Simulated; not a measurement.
**SrAg4Sb2: relaxation and properties**

The task, for SrAg4Sb2: find the equilibrium cell and see whether it has a gap, which orbitals make up the states near it and how charge is shared.

Method: DFT PBEsol, scalar-relativistic, plane waves, PAW.

**Experimental background.**

“Fermiology and transport properties of the proposed topological crystalline insulator SrAg4Sb2”, 2024, arxiv:2404.14561 quotes, for a bulk crystal of SrAg4Sb2: lattice constant a 4.7404 ± 0.0004 Å; lattice constant c 25.029 ± 0.002 Å.

The results are compared with them further down.

## Step 1: Starting point

The structure is trigonal, space group R-3m (No. 166). Conventional cell: a = 4.740 Å, b = 4.740 Å, c = 25.029 Å, α = 90.00°, β = 90.00°, γ = 120.00°. Around Sr (site symmetry -3m) lie 6 Sb at 3.37 Å and 8 Ag at 3.55 to 3.74 Å. Ag (site symmetry 3m) is surrounded by 4 Sb at 2.82 to 3.16 Å and 6 Ag at 2.92 to 3.00 Å. Around Ag (site symmetry 3m) lie 3 Sb at 2.80 Å and 3 Ag at 2.92 Å. Sb (site symmetry 3m) has 7 Ag at 2.80 to 3.16 Å as nearest neighbours.

Coordinates:

```cif
data_structure
_symmetry_space_group_name_H-M 'P 1'
_symmetry_Int_Tables_number 1
_cell_length_a 8.7804
_cell_length_b 8.7804
_cell_length_c 8.7804
_cell_angle_alpha 31.322
_cell_angle_beta 31.322
_cell_angle_gamma 31.322
_cell_volume 162.36
loop_
_atom_site_label
_atom_site_type_symbol
_atom_site_fract_x
_atom_site_fract_y
_atom_site_fract_z
_atom_site_occupancy
Sr1 Sr 0.00000 0.00000 0.00000 1
Ag1 Ag 0.14193 0.14193 0.14193 1
Ag2 Ag 0.85807 0.85807 0.85807 1
Ag3 Ag 0.43502 0.43502 0.43502 1
Ag4 Ag 0.56498 0.56498 0.56498 1
Sb1 Sb 0.25457 0.25457 0.25457 1
Sb2 Sb 0.74543 0.74543 0.74543 1
```

Source of the structure: the Crystallography Open Database.

## Step 2: A first look at the start

Contents of input.yaml:

```yaml
crystal:
  lattice:
    - [2.3702, 1.368435608, 8.343]
    - [-2.3702, 1.368435608, 8.343]
    - [0.0, -2.7368712161, 8.343]
  atoms:
    - { symbol: Sr, position: [0.0, 0.0, 0.0] }
    - { symbol: Ag, position: [0.14193, 0.14193, 0.14193] }
    - { symbol: Ag, position: [0.85807, 0.85807, 0.85807] }
    - { symbol: Ag, position: [0.43502, 0.43502, 0.43502] }
    - { symbol: Ag, position: [0.56498, 0.56498, 0.56498] }
    - { symbol: Sb, position: [0.254571, 0.254571, 0.254571] }
    - { symbol: Sb, position: [0.745429, 0.745429, 0.745429] }
basis:
  ecutwfc: 420
kpoints:
  mp_grid: { grid: [6, 6, 6] }
hamiltonian:
  xc: pbesol
scf:
  occupations: { method: gaussian, width: 0.1 }
output:
  forces: true
  stress: true
  eigenvalues: true
```

The run is started by

```
$ dft run input.yaml --threads 2 --pin off --max-ram 5120MiB --backend cpu --events-out ev --progress --plain --runs-dir out
```

Log (excerpt; [...] marks lines left out):

```text
[...]
SCF converged after 9 iterations
Free energy (F): -46399.525429 eV
[...]
E sigma→0 (E₀):  -46399.520703 eV
Entropy (-TS):   -0.009452 eV (-1.350 meV/atom)
Fermi energy:    12.868421 eV
[...]
--- Forces (eV/Å), atoms counted from 1 ---
  atom   1  Sr     0.00000000     0.00000000     0.00000000
  atom   2  Ag     0.00000000    -0.00000000     0.04185559
  atom   3  Ag     0.00000000     0.00000000    -0.04185559
  atom   4  Ag     0.00000000    -0.00000000     0.06212430
  atom   5  Ag     0.00000000     0.00000000    -0.06212430
  atom   6  Sb     0.00000000     0.00000000    -0.01102721
  atom   7  Sb     0.00000000    -0.00000000     0.01102721
[...]
--- Stress (GPa, compression-positive) ---
       -2.300124       0.000000       0.000000
        0.000000      -2.300124      -0.000000
        0.000000      -0.000000      -1.568798
  P = ⅓ Tr σ = -2.0563 GPa (-20.563 kbar)
--- Band table (eV; the first three rows and the last of 32) ---
[...]
```

Wall time 16 s (2 threads of AMD EPYC (Zen 3), shared host); peak memory 0.65 GiB.

From the probe: pressure -2.1 GPa, largest force 0.06 eV/Å, gap on this mesh none (metal). By this gap the next run takes a mesh of 9×9×9.

[end of part 1 of 3]
